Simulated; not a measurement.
# MoN+ (triplet): correlated methods under varied settings

What do other methods and options give for MoN+ (triplet) at this geometry, and how long do they take?

Method: the settings change from run to run; program: unnamed code, Gaussian basis.

18 further runs of the same task are left out: 4 for a known fault of the program, 6 that didn't finish, 8 set aside as unsound or not needed. Runs told in other sessions of the task aren't counted.

## Step 1: The geometry

The geometry is a PBE0/def2-TZVP stationary point (not a proven minimum) of the parent state, kept for this charge and spin. No spin-orbit coupling is included. Elements past krypton take def2 core potentials.

2 atoms, charge 1, spin multiplicity 3.

Atoms are counted from 1 here; the program's logs count them from 0.

Bond lengths: Mo1–N2 1.602 Å.

## Step 2: HF (UHF)/def2-SVP

The input, in.yaml:

```yaml
crystal:
  periodic: [false, false, false]
  atoms:
    - {symbol: Mo, position_ang: [0.000000, 0.000000, 0.000000]}
    - {symbol: N, position_ang: [0.000000, 0.000000, 1.601800]}
basis:
  gaussian: {orbitals: def2-SVP, fitting: {mean_field: def2-universal-jkfit}}
total_charge: 1
magnetization: {spin_polarized: true, initial_magnetization: 2}
hamiltonian: {xc: hf}
accuracy: high
output: {forces: true, orbitals: {seedname: orbitals}}
```

Command:

```bash
> dft run in.yaml --threads 1 --pin off --events-out ev --progress --plain --max-ram 2393MiB
```

The log of the run:

```text
Functional definition: HF
  name "HF"
  cite "Fock, Z. Phys. 61, 126 (1930) doi:10.1007/BF01340294"
  parent pbe
  exchange = exact_x
  correlation = 0
332 factors; integrals over basis functions are off by at most 7.0e-2 eV
mean field evaluation 1: about -3291.0170 eV, gradient 6.1e1 eV
mean field evaluation 2: about -3257.3817 eV, gradient 1.0e2 eV
mean field evaluation 4: about -3306.9275 eV, gradient 1.5e0 eV
mean field evaluation 8: about -3306.9196 eV, gradient 8.2e-1 eV
mean field evaluation 16: about -3307.8696 eV, gradient 1.2e0 eV
mean field evaluation 32: about -3197.3641 eV, gradient 1.2e2 eV
mean field evaluation 64: about -3297.5580 eV, gradient 6.0e0 eV
mean field evaluation 96: about -3306.3143 eV, gradient 4.7e-1 eV
mean field evaluation 128: about -3309.7775 eV, gradient 2.3e-1 eV
mean field evaluation 160: about -3308.5612 eV, gradient 3.5e0 eV
mean field evaluation 192: about -3306.8484 eV, gradient 1.5e-1 eV
mean field evaluation 224: about -3287.7615 eV, gradient 2.6e1 eV
mean field -3309.78254265 eV, -121.6322649911 hartree, gradient 2.1e-8 eV, S^2 3.001905; 9 other end points of the search recorded, 0 dependent functions left out
the calculation of the forces begins
reference -3309.78254265 eV, -121.6322649911 hartree; 11, 9 occupied and 34, 36 virtual orbitals, 332 factors
Total energy: -3309.78254265 eV, -121.6322649911 hartree
Atom 0 at     0.000000     0.000000     0.000000 Å, force     0.000000    -0.000000    -3.818060 eV/Å
Atom 1 at     0.000000     0.000000     1.601800 Å, force    -0.000000     0.000000     3.818060 eV/Å
Dipole moment:     0.000000     0.000000    -0.921495 e Å
```

It took 2.1 s on 1 thread of Arm Neoverse V1, shared host.

From the report: ⟨S²⟩ of the determinant 3.002 (pure triplet: 2.00). The determinant of HF (⟨S²⟩ 3.00) is far from a pure spin state, so its energy mixes those of several spin states; that is harmless only where they are near-degenerate.

## Step 3: MP2 on ROHF/def2-SVP

The input, in.yaml:

```yaml
crystal:
  periodic: [false, false, false]
  atoms:
    - {symbol: Mo, position_ang: [0.000000, 0.000000, 0.000000]}
    - {symbol: N, position_ang: [0.000000, 0.000000, 1.601800]}
basis:
  gaussian: {orbitals: def2-SVP}
total_charge: 1
magnetization: {spin_polarized: false, initial_magnetization: 2}
correlation: {method: mp2, electrons: outside_noble_gas}
accuracy: high
```

Launched as before.

The log of the run (excerpt; [...] marks lines left out):

```text
Functional definition: HF
  name "HF"
  cite "Fock, Z. Phys. 61, 126 (1930) doi:10.1007/BF01340294"
  parent pbe
[...]
899 factors; integrals over basis functions are off by at most 3.6e-9 eV
[...]
mean field -3308.68850520 eV, -121.5920598564 hartree, gradient 2.6e-8 eV, S^2 2.000000; 11 other end points of the search recorded, 0 dependent functions left out
[...]
unrestricted determinant -3309.78339658 eV, -121.6322963724 hartree, S^2 3.0017
5 core orbitals not correlated: weight in the atoms' cores, before any rotation towards them, 0.981 or more for the frozen orbitals, at most 0.014 for the correlated occupied ones
reference -3308.68850520 eV, -121.5920598564 hartree; 6, 4 occupied and 34, 36 virtual orbitals, 899 factors
second order -9.75236005 eV of doubles, -0.04207122 eV of singles
Total energy: -3318.48293647 eV, -121.9519985667 hartree
```

Wall time 2.4 s (1 thread of Arm Neoverse V1, shared host).

## Step 4: NEVPT2(2,4)/def2-SVP

in.yaml: that of step 3 with these lines changed.

```diff
@@ -9,3 +9,4 @@
 magnetization: {spin_polarized: false, initial_magnetization: 2}
-correlation: {method: mp2, electrons: outside_noble_gas}
-accuracy: high
+correlation: {method: sc_nevpt2, electrons: outside_noble_gas, active_space: {window: {electrons: 2, orbitals: 4}}}
+scf: {lower_state_search: light}
+output: {forces: true}
```

The command is unchanged.

The log of the run (excerpt; [...] marks lines left out):

```text
Functional definition: HF
  name "HF"
  cite "Fock, Z. Phys. 61, 126 (1930) doi:10.1007/BF01340294"
  parent pbe
[...]
469 factors; integrals over basis functions are off by at most 1.4e-3 eV
[...]
mean field -3308.68843485 eV, -121.5920572711 hartree, gradient 1.9e-6 eV, S^2 2.000000; 10 other end points of the search recorded, 0 dependent functions left out
reference -3308.68843485 eV, -121.5920572711 hartree; 11, 9 occupied and 34, 36 virtual orbitals, 469 factors
state -3308.82893448 eV, -121.5972205374 hartree
state -3308.82893448 eV, -121.5972205374 hartree; corrected -3318.50812772 eV, -121.9529243280 hartree
[...]
Total energy: -3318.50812772 eV, -121.9529243280 hartree
Atom 0 at     0.000000     0.000000     0.000000 Å, force    -0.000000     0.000000    -3.550476 eV/Å
Atom 1 at     0.000000     0.000000     1.601800 Å, force     0.000000    -0.000000     3.550476 eV/Å
Dipole moment:     0.000000     0.000000    -0.791338 e Å
```

Wall time 3.7 s (1 thread of Arm Neoverse V1, shared host).

From the report: 4 determinants; active occupations 1.00, 1.00, 0.00, 0.00.

## Step 5: BCCD/def2-SVP

The input, in.yaml:

```yaml
crystal:
  periodic: [false, false, false]
  atoms:
    - {symbol: Mo, position_ang: [0.000000, 0.000000, 0.000000]}
    - {symbol: N, position_ang: [0.000000, 0.000000, 1.601800]}
basis:
  gaussian: {orbitals: def2-SVP}
total_charge: 1
magnetization: {spin_polarized: true, initial_magnetization: 2}
hamiltonian: {xc: {name: PBE0}}
correlation: {method: bccd, electrons: valence, diis_vectors: 1}
```

The command is unchanged.

The log of the run (excerpt; [...] marks lines left out):

```text
Functional definition: PBE0
  name "PBE0"
  cite "Adamo & Barone, J. Chem. Phys. 110, 6158 (1999) doi:10.1063/1.478522"
  cite "Perdew, Burke & Ernzerhof, Phys. Rev. Lett. 77, 3865 (1996) doi:10.1103/PhysRevLett.77.3865"
  parent pbe
[...]
469 factors; integrals over basis functions are off by at most 1.4e-3 eV
[...]
mean field -3332.52787978 eV, -122.4681407134 hartree, gradient 7.2e-6 eV, S^2 2.092888; 0 other end points of the search recorded, 0 dependent functions left out
1 core orbitals not correlated: weight in the atoms' cores, before any rotation towards them, 1.000 or more for the frozen orbitals, at most 0.000 for the correlated occupied ones
reference -3308.80951128 eV, -121.5965067479 hartree; 10, 8 occupied and 34, 36 virtual orbitals, 469 factors
second order -14.18272589 eV of doubles, -0.28628129 eV of singles
cycle   1  -10.90296186 eV  change     3.6e0 eV  update   2.4e-1
[...]
cycle  39  -12.37679657 eV  change   -3.1e-6 eV  update   1.3e-5
WARN: the results are in doubt because among natural orbitals full CI differs from the method by -0.215 eV
Total energy: -3321.18630785 eV, -122.0513456326 hartree
In doubt: among natural orbitals full CI differs from the method by -0.215 eV
```

It took 5.5 s on 1 thread of Arm Neoverse V1, shared host.

From the report: ⟨S²⟩ of the determinant 2.093 (pure triplet: 2.00); correlation -12.3768 eV; largest double amplitude 0.07. Mind the lines of doubt at the end of the log.

## Step 6: BCCD on UHF/def2-SVP

The input, in.yaml:

```yaml
crystal:
  periodic: [false, false, false]
  atoms:
    - {symbol: Mo, position_ang: [0.000000, 0.000000, 0.000000]}
    - {symbol: N, position_ang: [0.000000, 0.000000, 1.601800]}
basis:
  gaussian: {orbitals: def2-SVP, fitting: {mean_field: def2-universal-jkfit}}
total_charge: 1
magnetization: {spin_polarized: true, initial_magnetization: 2}
correlation: {method: bccd, electrons: valence}
```

Same command.

The log of the run (excerpt; [...] marks lines left out):

```text
Functional definition: HF
  name "HF"
  cite "Fock, Z. Phys. 61, 126 (1930) doi:10.1007/BF01340294"
  parent pbe
[...]
332 factors; integrals over basis functions are off by at most 7.0e-2 eV
[...]
mean field -3309.78254265 eV, -121.6322649912 hartree, gradient 1.4e-6 eV, S^2 3.001905; 16 other end points of the search recorded, 0 dependent functions left out
determinant -3309.78254265 eV, -121.6322649912 hartree, with singles and doubles -3321.29756898 eV, -122.0554344035 hartree
determinant -3307.73863826 eV, -121.5571528902 hartree, with singles and doubles -3319.56634819 eV, -121.9918132131 hartree
determinant -3306.35935115 eV, -121.5064650239 hartree, with singles and doubles -3317.91399259 eV, -121.9310902650 hartree
determinant -3306.35529091 eV, -121.5063158128 hartree, with singles and doubles -3317.91339552 eV, -121.9310683229 hartree
determinant -3306.32913014 eV, -121.5053544224 hartree, with singles and doubles -3316.92749910 eV, -121.8948372975 hartree
determinant -3306.28305623 eV, -121.5036612374 hartree, with singles and doubles -3317.17986893 eV, -121.9041117180 hartree
determinant -3305.27623192 eV, -121.4666611265 hartree, with singles and doubles -3315.74711309 eV, -121.8514589120 hartree
1 core orbitals not correlated: weight in the atoms' cores, before any rotation towards them, 1.000 or more for the frozen orbitals, at most 0.000 for the correlated occupied ones
reference -3309.78254265 eV, -121.6322649912 hartree; 10, 8 occupied and 34, 36 virtual orbitals, 332 factors
second order -10.73602325 eV of doubles, -0.00000000 eV of singles
cycle   1  -11.15603627 eV  change    3.6e-1 eV  update   7.5e-2
[...]
cycle  15  -11.41048773 eV  change    2.0e-6 eV  update   3.4e-6
WARN: the results are in doubt because among natural orbitals full CI differs from the method by -0.246 eV
Total energy: -3321.19303038 eV, -122.0515926809 hartree
In doubt: among natural orbitals full CI differs from the method by -0.246 eV
```

Wall time 14 s (1 thread of Arm Neoverse V1, shared host).

From the report: ⟨S²⟩ of the determinant 3.002 (pure triplet: 2.00); correlation -11.4105 eV; largest double amplitude 0.07. Mind the lines of doubt at the end of the log.

## Step 7: All runs side by side

 † marks a result that the program doubts.

```csv
level,correlated,functions,energy (eV),time
HF (UHF)/def2-SVP,,45,-3309.7825,2.1 s
MP2 on ROHF/def2-SVP,outside noble gas,45,-3318.4829,2.4 s
"NEVPT2(2,4)/def2-SVP",outside noble gas,45,-3318.5081,3.7 s
BCCD/def2-SVP (on PBE0 orbitals) †,valence,45,-3321.1863,5.5 s
BCCD on UHF/def2-SVP †,valence,45,-3321.1930,14 s
```

## Step 8: Summary of results

| quantity | value |
| --- | --- |
| runs | 5 |
| quickest | HF (UHF)/def2-SVP, 2.1 s |
| slowest | BCCD on UHF/def2-SVP †, 14 s |

What this shows: Total energies in different bases, with other cores or another treatment of relativity can't be set against each other. BCCD on UHF/def2-SVP † took 7 times as long as HF (UHF)/def2-SVP; the jobs differ in more than the method.
